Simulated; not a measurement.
# C2H11BOSi: single points with varied inputs

How do the results and run time of C2H11BOSi respond when the settings are drawn wide?

Computed with an electronic-structure code, Gaussian basis. Level: the settings change from run to run.

**1. The relaxed structure**

The geometry comes from an earlier relaxation with PBE0-D4 in a triple-zeta def2 set; it is a stationary point, not always the lowest conformer.

SMILES `C[BH-](C)[OH+][SiH3]`, 16 atoms, charge 0, spin multiplicity 1.

Atoms are counted from 1 here; the program's logs count them from 0.

Bond lengths: C1–B2 1.589 Å, C1–H6 1.094 Å, C1–H7 1.097 Å, C1–H8 1.096 Å, B2–C3 1.595 Å, B2–O4 1.716 Å, B2–H9 1.229 Å, C3–H10 1.095 Å, C3–H11 1.096 Å, C3–H12 1.099 Å, O4–Si5 1.696 Å, O4–H13 0.962 Å, Si5–H14 1.477 Å, Si5–H15 1.473 Å, Si5–H16 1.488 Å. Angles: B2–C1–H6 113.3°, B2–C1–H7 112.7°, B2–C1–H8 109.5°, H6–C1–H7 107.7°, H6–C1–H8 106.7°, H7–C1–H8 106.5°, C1–B2–C3 118.2°, C1–B2–O4 105.7°, C1–B2–H9 114.3°, C3–B2–O4 104.6°, C3–B2–H9 113.9°, O4–B2–H9 96.7°, B2–C3–H10 109.5°, B2–C3–H11 114.1°, B2–C3–H12 112.6°, H10–C3–H11 106.3°, H10–C3–H12 105.9°, H11–C3–H12 107.9° and more.

Coordinates:

```mol
C2H11BOSi
  3D, bonds by distance, orders not assigned

 16 15  0  0  0  0  0  0  0  0999 V2000
    1.3306    1.4275    0.2031 C   0  0
    0.5766    0.0312    0.1189 B   0  0
    1.0178   -0.9966   -1.0185 C   0  0
   -1.0571    0.4072   -0.2465 O   0  0
   -2.0468   -0.4274    0.8492 Si  0  0
    0.8794    2.1213    0.9189 H   0  0
    1.3857    1.9369   -0.7666 H   0  0
    2.3643    1.2665    0.5287 H   0  0
    0.3629   -0.4941    1.2098 H   0  0
    2.0401   -1.3385   -0.8264 H   0  0
    0.3967   -1.8980   -1.0725 H   0  0
    1.0364   -0.5389   -2.0170 H   0  0
   -1.2550    0.3527   -1.1863 H   0  0
   -1.7332   -1.8709    0.8737 H   0  0
   -1.9001    0.2281    2.1602 H   0  0
   -3.4213   -0.2295    0.3156 H   0  0
  1  2  8  0
  2  3  8  0
  2  4  8  0
  4  5  8  0
  1  6  8  0
  1  7  8  0
  1  8  8  0
  2  9  8  0
  3 10  8  0
  3 11  8  0
  3 12  8  0
  4 13  8  0
  5 14  8  0
  5 15  8  0
  5 16  8  0
M  END
```

**2. wB97X-V/def2-mTZVP**

This run has charge +1, multiplicity 2, atoms shaken by 0.08 Å, a grid of angular degree 11, a point charge of -1.00 e beside it, relativity set to scalar, high accuracy.

Contents of in.yaml:

```yaml
crystal:
  periodic: [false, false, false]
  atoms:
    - {symbol: C, position_ang: [1.111832, 1.349212, 0.132502]}
    - {symbol: B, position_ang: [0.580790, 0.128170, 0.011012]}
    - {symbol: C, position_ang: [1.000681, -0.992640, -0.977693]}
    - {symbol: O, position_ang: [-1.157930, 0.439712, -0.083008]}
    - {symbol: Si, position_ang: [-1.917887, -0.420245, 0.804526]}
    - {symbol: H, position_ang: [0.919626, 2.250035, 0.910993]}
    - {symbol: H, position_ang: [1.365766, 1.955235, -0.754408]}
    - {symbol: H, position_ang: [2.297018, 1.304307, 0.690419]}
    - {symbol: H, position_ang: [0.319845, -0.617472, 1.381186]}
    - {symbol: H, position_ang: [2.123942, -1.357897, -0.947142]}
    - {symbol: H, position_ang: [0.497905, -1.935132, -1.037761]}
    - {symbol: H, position_ang: [0.888876, -0.543574, -2.000971]}
    - {symbol: H, position_ang: [-1.170053, 0.372695, -1.074451]}
    - {symbol: H, position_ang: [-1.542873, -1.908754, 0.792900]}
    - {symbol: H, position_ang: [-1.878715, 0.214806, 2.223875]}
    - {symbol: H, position_ang: [-3.347314, -0.106744, 0.283860]}
basis:
  gaussian: {orbitals: def2-mTZVP, final_grid: {core_spheres: 5, valence_spheres: 4, degree: 11}, point_charges: [{charge: -1.00, position_ang: [6.230, 0.931, 0.070]}]}
total_charge: 1
magnetization: {spin_polarized: true, initial_magnetization: 1}
hamiltonian: {xc: {name: wB97X-V}, pseudopotentials: {relativity: scalar}}
accuracy: high
output: {forces: true}
```

Started as:

```bash
$ dft run in.yaml --threads 4 --pin off --events-out ev --progress --plain --max-ram 11315MiB
```

The program printed:

```text
Functional definition: wB97X-V
  name "wB97X-V"
  cite "Mardirossian & Head-Gordon, Phys. Chem. Chem. Phys. 16, 9904 (2014) doi:10.1039/C3CP54374A"
  cite "Becke, J. Chem. Phys. 107, 8554 (1997) doi:10.1063/1.475007"
  cite "Vydrov & Van Voorhis, J. Chem. Phys. 133, 244103 (2010) doi:10.1063/1.3521275"
  parameter omega = 0.3/bohr
  parameter cx = 0.167
  parameter cx1 = 0.603
  parameter cx2 = 1.194
  parameter css0 = 0.556
  parameter css1 = -0.257
  parameter cos0 = 1.219
  parameter cos1 = -1.850
  parameter b = 6.0
  parameter c = 0.01
  exchange = spin_sum(e_x_unif_sr(omega)*poly(b97_u_x, 1 - cx, cx1, cx2)) + cx*exact_x_sr(omega) + exact_x_lr(omega)
  correlation = spin_sum(e_c_pw_same_spin*poly(b97_u_same, css0, css1))
      + integral(e_c_pw_opposite_spin*poly(b97_u_opposite, cos0, cos1)) + vv10(b, c)
2977 factors; integrals over basis functions are off by at most 6.8e-9 eV
527 factors; integrals over basis functions are off by at most 2.6e-9 eV
mean field evaluation 1: about -12845.0414 eV, gradient 6.0e1 eV
mean field evaluation 2: about -12846.2392 eV, gradient 5.9e1 eV
mean field evaluation 4: about -12859.4701 eV, gradient 3.1e0 eV
mean field evaluation 8: about -12859.7572 eV, gradient 5.2e-1 eV
mean field evaluation 16: about -12859.7729 eV, gradient 1.8e-2 eV
mean field evaluation 32: about -12859.7729 eV, gradient 2.6e-6 eV
mean field -12859.77293147 eV, -472.5879385644 hartree, gradient 4.9e-8 eV, S^2 0.757382; 0 other end points of the search recorded, 0 dependent functions left out
the calculation of the forces begins
reference -12859.77293111 eV, -472.5879385510 hartree; 25, 24 occupied and 111, 112 virtual orbitals, 2977 factors
Total energy: -12859.77293111 eV, -472.5879385510 hartree
Relativity: scalar
Atom 0 at     1.111832     1.349212     0.132502 Å, force     8.046635    10.546653     5.620186 eV/Å
Atom 1 at     0.580790     0.128170     0.011012 Å, force    -2.528871    -5.857638    -0.735805 eV/Å
Atom 2 at     1.000681    -0.992640    -0.977693 Å, force     2.341286    -1.453276    -0.938282 eV/Å
Atom 3 at    -1.157930     0.439712    -0.083008 Å, force     7.898246     6.386547    -9.733535 eV/Å
Atom 4 at    -1.917887    -0.420245     0.804526 Å, force    -9.334728    -6.853237     8.597244 eV/Å
Atom 5 at     0.919626     2.250035     0.910993 Å, force    -1.007758    -2.192869    -1.650356 eV/Å
Atom 6 at     1.365766     1.955235    -0.754408 Å, force    -0.145575    -0.530959    -0.288391 eV/Å
Atom 7 at     2.297018     1.304307     0.690419 Å, force    -2.770000    -0.650244    -2.163164 eV/Å
Atom 8 at     0.319845    -0.617472     1.381186 Å, force     0.483794     0.128998    -0.428639 eV/Å
Atom 9 at     2.123942    -1.357897    -0.947142 Å, force    -2.009470     1.354368     0.337037 eV/Å
Atom 10 at     0.497905    -1.935132    -1.037761 Å, force    -0.896660    -0.548462     0.245838 eV/Å
Atom 11 at     0.888876    -0.543574    -2.000971 Å, force     0.078433     0.025099     0.566578 eV/Å
Atom 12 at    -1.170053     0.372695    -1.074451 Å, force    -0.683962     0.317385     1.053926 eV/Å
Atom 13 at    -1.542873    -1.908754     0.792900 Å, force    -0.138151     0.890174    -0.051282 eV/Å
Atom 14 at    -1.878715     0.214806     2.223875 Å, force     0.369153    -0.690588    -1.008419 eV/Å
Atom 15 at    -3.347314    -0.106744     0.283860 Å, force     0.719159    -0.836364     0.573826 eV/Å
Dipole moment:     0.780420     0.125227    -0.295758 e Å
```

Wall time 53 s (4 threads of Arm Neoverse V1, shared host); peak memory 0.93 GiB.

Largest force 14.423 eV/Å, ⟨S²⟩ 0.757.

**3. wB97X/aug-cc-pVTZ**

Contents of in.yaml:

```yaml
crystal:
  periodic: [false, false, false]
  atoms:
    - {symbol: C, position_ang: [1.330555, 1.427531, 0.203103]}
    - {symbol: B, position_ang: [0.576552, 0.031151, 0.118914]}
    - {symbol: C, position_ang: [1.017789, -0.996568, -1.018486]}
    - {symbol: O, position_ang: [-1.057087, 0.407226, -0.246546]}
    - {symbol: Si, position_ang: [-2.046754, -0.427449, 0.849202]}
    - {symbol: H, position_ang: [0.879383, 2.121326, 0.918869]}
    - {symbol: H, position_ang: [1.385721, 1.936891, -0.766595]}
    - {symbol: H, position_ang: [2.364334, 1.266542, 0.528701]}
    - {symbol: H, position_ang: [0.362900, -0.494139, 1.209816]}
    - {symbol: H, position_ang: [2.040148, -1.338513, -0.826398]}
    - {symbol: H, position_ang: [0.396716, -1.897967, -1.072484]}
    - {symbol: H, position_ang: [1.036437, -0.538930, -2.017001]}
    - {symbol: H, position_ang: [-1.255006, 0.352655, -1.186267]}
    - {symbol: H, position_ang: [-1.733224, -1.870877, 0.873669]}
    - {symbol: H, position_ang: [-1.900051, 0.228097, 2.160219]}
    - {symbol: H, position_ang: [-3.421314, -0.229474, 0.315584]}
basis:
  gaussian: {orbitals: aug-cc-pVTZ}
hamiltonian: {xc: {name: wB97X}}
output: {forces: true}
```

Launched as before.

The program printed:

```text
Functional definition: wB97X
  name "wB97X"
  cite "Chai & Head-Gordon, J. Chem. Phys. 128, 084106 (2008) doi:10.1063/1.2834918"
  cite "Becke, J. Chem. Phys. 107, 8554 (1997) doi:10.1063/1.475007"
  parameter omega = 0.3/bohr
  parameter cx = 0.157706
  parameter cx1 = 0.726479
  parameter cx2 = 1.04760
  parameter cx3 = -5.70635
  parameter cx4 = 13.2794
  parameter css1 = -4.33879
  parameter css2 = 18.2308
  parameter css3 = -31.7430
  parameter css4 = 17.2901
  parameter cos1 = 2.37031
  parameter cos2 = -11.3995
  parameter cos3 = 6.58405
  parameter cos4 = -3.78132
  # The coefficients of nought are those of the uniform gas.
  exchange = spin_sum(e_x_unif_sr(omega)*poly(b97_u_x, 1 - cx, cx1, cx2, cx3, cx4)) + cx*exact_x_sr(omega)
      + exact_x_lr(omega)
  correlation = spin_sum(e_c_pw_same_spin*poly(b97_u_same, 1, css1, css2, css3, css4))
      + integral(e_c_pw_opposite_spin*poly(b97_u_opposite, 1, cos1, cos2, cos3, cos4))
1889 factors; their error is unknown
789 factors; integrals over basis functions are off by at most 1.7e-5 eV
mean field evaluation 1: about -12847.2830 eV, gradient 6.6e1 eV
mean field evaluation 2: about -12850.0968 eV, gradient 5.8e1 eV
mean field evaluation 4: about -12856.3285 eV, gradient 2.7e0 eV
mean field evaluation 8: about -12856.3424 eV, gradient 1.0e-1 eV
mean field evaluation 16: about -12856.3374 eV, gradient 3.0e-4 eV
mean field -12856.33739756 eV, -472.4616850217 hartree, gradient 2.3e-5 eV, S^2 0.000000; 0 other end points of the search recorded, 0 dependent functions left out
the calculation of the forces begins
reference -12856.33733421 eV, -472.4616826938 hartree; 25, 25 occupied and 462, 462 virtual orbitals, 1889 factors
Total energy: -12856.33733421 eV, -472.4616826938 hartree
Atom 0 at     1.330555     1.427531     0.203103 Å, force     0.115031     0.154714    -0.005582 eV/Å
Atom 1 at     0.576552     0.031151     0.118914 Å, force     0.178227    -0.067727     0.184039 eV/Å
Atom 2 at     1.017789    -0.996568    -1.018486 Å, force     0.079293    -0.103837    -0.142799 eV/Å
Atom 3 at    -1.057087     0.407226    -0.246546 Å, force    -0.074188     0.059278    -0.300374 eV/Å
Atom 4 at    -2.046754    -0.427449     0.849202 Å, force    -0.327013    -0.089911     0.158698 eV/Å
Atom 5 at     0.879383     2.121326     0.918869 Å, force     0.018483    -0.036131    -0.037505 eV/Å
Atom 6 at     1.385721     1.936891    -0.766595 Å, force    -0.009420    -0.025548     0.049113 eV/Å
Atom 7 at     2.364334     1.266542     0.528701 Å, force    -0.056489     0.008813    -0.017501 eV/Å
Atom 8 at     0.362900    -0.494139     1.209816 Å, force     0.068513     0.025407    -0.043974 eV/Å
Atom 9 at     2.040148    -1.338513    -0.826398 Å, force    -0.058339     0.020838    -0.007230 eV/Å
Atom 10 at     0.396716    -1.897967    -1.072484 Å, force     0.022436     0.041121     0.000764 eV/Å
Atom 11 at     1.036437    -0.538930    -2.017001 Å, force    -0.009319    -0.023182     0.052988 eV/Å
Atom 12 at    -1.255006     0.352655    -1.186267 Å, force     0.022503     0.034434     0.124764 eV/Å
Atom 13 at    -1.733224    -1.870877     0.873669 Å, force    -0.001495     0.039342    -0.002491 eV/Å
Atom 14 at    -1.900051     0.228097     2.160219 Å, force    -0.001024    -0.025029    -0.033832 eV/Å
Atom 15 at    -3.421314    -0.229474     0.315584 Å, force     0.032803    -0.012583     0.020922 eV/Å
Dipole moment:    -0.610270    -0.059760    -0.189406 e Å
```

Wall time 37 s (4 threads of Arm Neoverse V1, shared host); peak memory 3.7 GiB.

Largest force 0.374 eV/Å, dipole 3.08 D.

**4. B2PLYP/def2-TZVPP**

Set apart from the defaults: a grid of angular degree 23.

in.yaml, as its differences from that of step 3:

```diff
@@ -20,4 +20,4 @@
 basis:
-  gaussian: {orbitals: aug-cc-pVTZ}
-hamiltonian: {xc: {name: wB97X}}
+  gaussian: {orbitals: def2-TZVPP, final_grid: {core_spheres: 8, valence_spheres: 7, degree: 23}}
+hamiltonian: {xc: {name: B2PLYP}}
 output: {forces: true}
```

Launched as before.

The program printed:

```text
Functional definition: B2PLYP
  name "B2PLYP"
  cite "Grimme, J. Chem. Phys. 124, 034108 (2006) doi:10.1063/1.2148954"
  cite "Becke, Phys. Rev. A 38, 3098 (1988) doi:10.1103/PhysRevA.38.3098"
  cite "Lee, Yang & Parr, Phys. Rev. B 37, 785 (1988) doi:10.1103/PhysRevB.37.785"
  parameter a = 0.53
  parameter c = 0.27
  exchange = (1 - a)*b88_x + a*exact_x
  correlation = (1 - c)*lyp_c + c*(mp2_os + mp2_ss)
1838 factors; integrals over basis functions are off by at most 9.9e-4 eV
mean field evaluation 1: about -12833.6794 eV, gradient 6.4e1 eV
mean field evaluation 2: about -12833.8061 eV, gradient 6.4e1 eV
mean field evaluation 4: about -12842.3860 eV, gradient 7.1e0 eV
mean field evaluation 8: about -12842.4821 eV, gradient 4.3e-1 eV
mean field evaluation 16: about -12842.4825 eV, gradient 4.7e-5 eV
mean field -12842.48253127 eV, -471.9525280767 hartree, gradient 3.9e-6 eV, S^2 0.000000; 0 other end points of the search recorded, 0 dependent functions left out
9 core orbitals not correlated: weight in the atoms' cores, before any rotation towards them, 1.000 or more for the frozen orbitals, at most 0.000 for the correlated occupied ones
reference -12842.48270529 eV, -471.9525344719 hartree; 16, 16 occupied and 295, 295 virtual orbitals, 1838 factors
second order -28.25427303 eV of doubles, -0.00000000 eV of singles
the calculation of the forces begins
Total energy: -12850.11135900 eV, -472.2328823251 hartree
Atom 0 at     1.330555     1.427531     0.203103 Å, force     0.089200     0.140404     0.001498 eV/Å
Atom 1 at     0.576552     0.031151     0.118914 Å, force     0.135486    -0.109840     0.230694 eV/Å
Atom 2 at     1.017789    -0.996568    -1.018486 Å, force     0.072762    -0.104784    -0.126481 eV/Å
Atom 3 at    -1.057087     0.407226    -0.246546 Å, force    -0.054535     0.015946    -0.087458 eV/Å
Atom 4 at    -2.046754    -0.427449     0.849202 Å, force    -0.309615    -0.102047     0.152963 eV/Å
Atom 5 at     0.879383     2.121326     0.918869 Å, force     0.040854    -0.054567    -0.064713 eV/Å
Atom 6 at     1.385721     1.936891    -0.766595 Å, force    -0.007740    -0.032951     0.085874 eV/Å
Atom 7 at     2.364334     1.266542     0.528701 Å, force    -0.076993     0.021003    -0.025276 eV/Å
Atom 8 at     0.362900    -0.494139     1.209816 Å, force     0.069224     0.085010    -0.166561 eV/Å
Atom 9 at     2.040148    -1.338513    -0.826398 Å, force    -0.079544     0.022608    -0.018421 eV/Å
Atom 10 at     0.396716    -1.897967    -1.072484 Å, force     0.055932     0.079866    -0.003661 eV/Å
Atom 11 at     1.036437    -0.538930    -2.017001 Å, force    -0.009191    -0.044518     0.082646 eV/Å
Atom 12 at    -1.255006     0.352655    -1.186267 Å, force    -0.010290     0.019218     0.022306 eV/Å
Atom 13 at    -1.733224    -1.870877     0.873669 Å, force    -0.045324     0.178891     0.003969 eV/Å
Atom 14 at    -1.900051     0.228097     2.160219 Å, force    -0.019860    -0.083717    -0.157675 eV/Å
Atom 15 at    -3.421314    -0.229474     0.315584 Å, force     0.149635    -0.030523     0.070293 eV/Å
Dipole moment:    -0.610747    -0.055386    -0.191801 e Å
```

It took 20 s on 4 threads of Arm Neoverse V1, shared host; peak memory 1.2 GiB.

Largest force 0.360 eV/Å, dipole 3.09 D.

**5. BLYP/def2-SVPD**

Set apart from the defaults: atoms shaken by 0.03 Å, relativity set to scalar.

Contents of in.yaml:

```yaml
crystal:
  periodic: [false, false, false]
  atoms:
    - {symbol: C, position_ang: [1.272229, 1.454816, 0.197729]}
    - {symbol: B, position_ang: [0.557931, 0.002925, 0.143745]}
    - {symbol: C, position_ang: [1.047804, -0.990973, -1.015148]}
    - {symbol: O, position_ang: [-1.051298, 0.413039, -0.226613]}
    - {symbol: Si, position_ang: [-2.083387, -0.436763, 0.859171]}
    - {symbol: H, position_ang: [0.876789, 2.103082, 0.917728]}
    - {symbol: H, position_ang: [1.399276, 1.929307, -0.765945]}
    - {symbol: H, position_ang: [2.347797, 1.268521, 0.543071]}
    - {symbol: H, position_ang: [0.382993, -0.550945, 1.201243]}
    - {symbol: H, position_ang: [2.031914, -1.325846, -0.782804]}
    - {symbol: H, position_ang: [0.447614, -1.920478, -1.062155]}
    - {symbol: H, position_ang: [0.983634, -0.528004, -2.024144]}
    - {symbol: H, position_ang: [-1.216221, 0.330933, -1.176233]}
    - {symbol: H, position_ang: [-1.723780, -1.888328, 0.863544]}
    - {symbol: H, position_ang: [-1.865635, 0.256455, 2.175047]}
    - {symbol: H, position_ang: [-3.426430, -0.257343, 0.314382]}
basis:
  gaussian: {orbitals: def2-SVPD}
hamiltonian: {xc: {name: BLYP}, pseudopotentials: {relativity: scalar}}
```

Launched as before.

The program printed:

```text
Functional definition: BLYP
  name "BLYP"
  cite "Becke, Phys. Rev. A 38, 3098 (1988) doi:10.1103/PhysRevA.38.3098"
  cite "Lee, Yang & Parr, Phys. Rev. B 37, 785 (1988) doi:10.1103/PhysRevB.37.785"
  parameter beta = 0.0042
  parameter a = 0.04918
  parameter b = 0.132
  parameter c = 0.2533
  parameter d = 0.349
  exchange = b88_x(beta = beta)
  correlation = lyp_c(a = a, b = b, c = c, d = d)
1614 factors; their error is unknown
mean field evaluation 1: about -12845.1996 eV, gradient 8.9e1 eV
mean field evaluation 2: about -12745.6302 eV, gradient 1.9e2 eV
mean field evaluation 4: about -12863.0937 eV, gradient 1.2e1 eV
mean field evaluation 8: about -12863.4453 eV, gradient 3.3e-1 eV
mean field evaluation 16: about -12863.3931 eV, gradient 8.4e-4 eV
mean field -12863.39305699 eV, -472.7209757234 hartree, gradient 4.6e-5 eV, S^2 0.000000; 0 other end points of the search recorded, 0 dependent functions left out
reference -12863.39351228 eV, -472.7209924551 hartree; 25, 25 occupied and 170, 170 virtual orbitals, 1614 factors
Total energy: -12863.39351228 eV, -472.7209924551 hartree
Relativity: scalar
```

It took 2.8 s on 4 threads of Arm Neoverse V1, shared host; peak memory 0.25 GiB.

**6. revPBE0/x2c-TZVPPall**

Set apart from the defaults: atoms shaken by 0.08 Å, density fitting with def2-universal-jkfit.

Contents of in.yaml:

```yaml
crystal:
  periodic: [false, false, false]
  atoms:
    - {symbol: C, position_ang: [1.304186, 1.406297, 0.150092]}
    - {symbol: B, position_ang: [0.623161, 0.023527, 0.172011]}
    - {symbol: C, position_ang: [1.248860, -0.856582, -0.966480]}
    - {symbol: O, position_ang: [-0.960236, 0.479709, -0.065359]}
    - {symbol: Si, position_ang: [-1.961779, -0.477182, 1.051464]}
    - {symbol: H, position_ang: [0.814870, 2.151114, 0.942985]}
    - {symbol: H, position_ang: [1.331177, 2.046458, -0.779982]}
    - {symbol: H, position_ang: [2.220289, 1.155948, 0.464196]}
    - {symbol: H, position_ang: [0.308915, -0.436191, 1.090628]}
    - {symbol: H, position_ang: [1.955442, -1.465314, -0.885281]}
    - {symbol: H, position_ang: [0.472961, -1.980746, -1.085352]}
    - {symbol: H, position_ang: [0.965313, -0.596318, -2.172602]}
    - {symbol: H, position_ang: [-1.316091, 0.272072, -1.261208]}
    - {symbol: H, position_ang: [-1.743873, -1.927637, 0.713493]}
    - {symbol: H, position_ang: [-1.871333, 0.355916, 2.076530]}
    - {symbol: H, position_ang: [-3.504903, -0.167008, 0.175466]}
basis:
  gaussian: {orbitals: x2c-TZVPPall, fitting: {mean_field: def2-universal-jkfit}}
hamiltonian: {xc: {name: revPBE0}}
output: {forces: true}
```

Same command.

The program printed:

```text
Functional definition: revPBE0
  name "revPBE0"
  cite "Zhang & Yang, Phys. Rev. Lett. 80, 890 (1998) doi:10.1103/PhysRevLett.80.890"
  cite "Adamo & Barone, J. Chem. Phys. 110, 6158 (1999) doi:10.1063/1.478522"
  cite "Perdew, Burke & Ernzerhof, Phys. Rev. Lett. 77, 3865 (1996) doi:10.1103/PhysRevLett.77.3865"
  parameter a = 0.25
  parameter kappa = 1.245
  parameter beta = 0.06672455060314922
  exchange = (1 - a)*pbe_x(kappa = kappa, mu = beta*pi^2/3) + a*exact_x
  correlation = pbe_c(beta = beta)
628 factors; integrals over basis functions are off by at most 1.2e0 eV
mean field evaluation 1: about -12852.1862 eV, gradient 8.0e1 eV
mean field evaluation 2: about -12783.8680 eV, gradient 1.6e2 eV
mean field evaluation 4: about -12867.0442 eV, gradient 7.5e0 eV
mean field evaluation 8: about -12867.1951 eV, gradient 1.3e-1 eV
mean field evaluation 16: about -12867.1958 eV, gradient 5.3e-5 eV
mean field -12867.19579729 eV, -472.8607238517 hartree, gradient 5.3e-5 eV, S^2 0.000000; 0 other end points of the search recorded, 0 dependent functions left out
the calculation of the forces begins
reference -12867.19584606 eV, -472.8607256439 hartree; 25, 25 occupied and 295, 295 virtual orbitals, 628 factors
Total energy: -12867.19584606 eV, -472.8607256439 hartree
Relativity: scalar
Atom 0 at     1.304186     1.406297     0.150092 Å, force    -3.734644     4.114095     0.913637 eV/Å
Atom 1 at     0.623161     0.023527     0.172011 Å, force    -0.001244     2.377633    -4.310719 eV/Å
Atom 2 at     1.248860    -0.856582    -0.966480 Å, force   -10.766852     0.264177    -4.809361 eV/Å
Atom 3 at    -0.960236     0.479709    -0.065359 Å, force    -2.831701    -2.002851    -6.158299 eV/Å
Atom 4 at    -1.961779    -0.477182     1.051464 Å, force    -2.157765    -0.768277    -7.054489 eV/Å
Atom 5 at     0.814870     2.151114     0.942985 Å, force     1.177889    -1.427157    -1.304822 eV/Å
Atom 6 at     1.331177     2.046458    -0.779982 Å, force     0.061057    -1.175376     0.619457 eV/Å
Atom 7 at     2.220289     1.155948     0.464196 Å, force     4.166228    -0.096811     1.180083 eV/Å
Atom 8 at     0.308915    -0.436191     1.090628 Å, force     0.011808    -2.239258     4.387604 eV/Å
Atom 9 at     1.955442    -1.465314    -0.885281 Å, force     7.274236    -4.204299     0.651047 eV/Å
Atom 10 at     0.472961    -1.980746    -1.085352 Å, force     1.286237     2.742032     0.587448 eV/Å
Atom 11 at     0.965313    -0.596318    -2.172602 Å, force     1.461252    -0.042632     3.313159 eV/Å
Atom 12 at    -1.316091     0.272072    -1.261208 Å, force     1.549502     1.018934     5.630973 eV/Å
Atom 13 at    -1.743873    -1.927637     0.713493 Å, force     0.137352     0.376172     0.954755 eV/Å
Atom 14 at    -1.871333     0.355916     2.076530 Å, force     0.229916     1.611361     3.685073 eV/Å
Atom 15 at    -3.504903    -0.167008     0.175466 Å, force     2.136729    -0.547743     1.714455 eV/Å
Dipole moment:    -0.518785    -0.242538     0.070096 e Å
```

Wall time 4.5 s (4 threads of Arm Neoverse V1, shared host); peak memory 0.57 GiB.

Largest force 11.795 eV/Å, dipole 2.77 D.

[end of part 1 of 2]
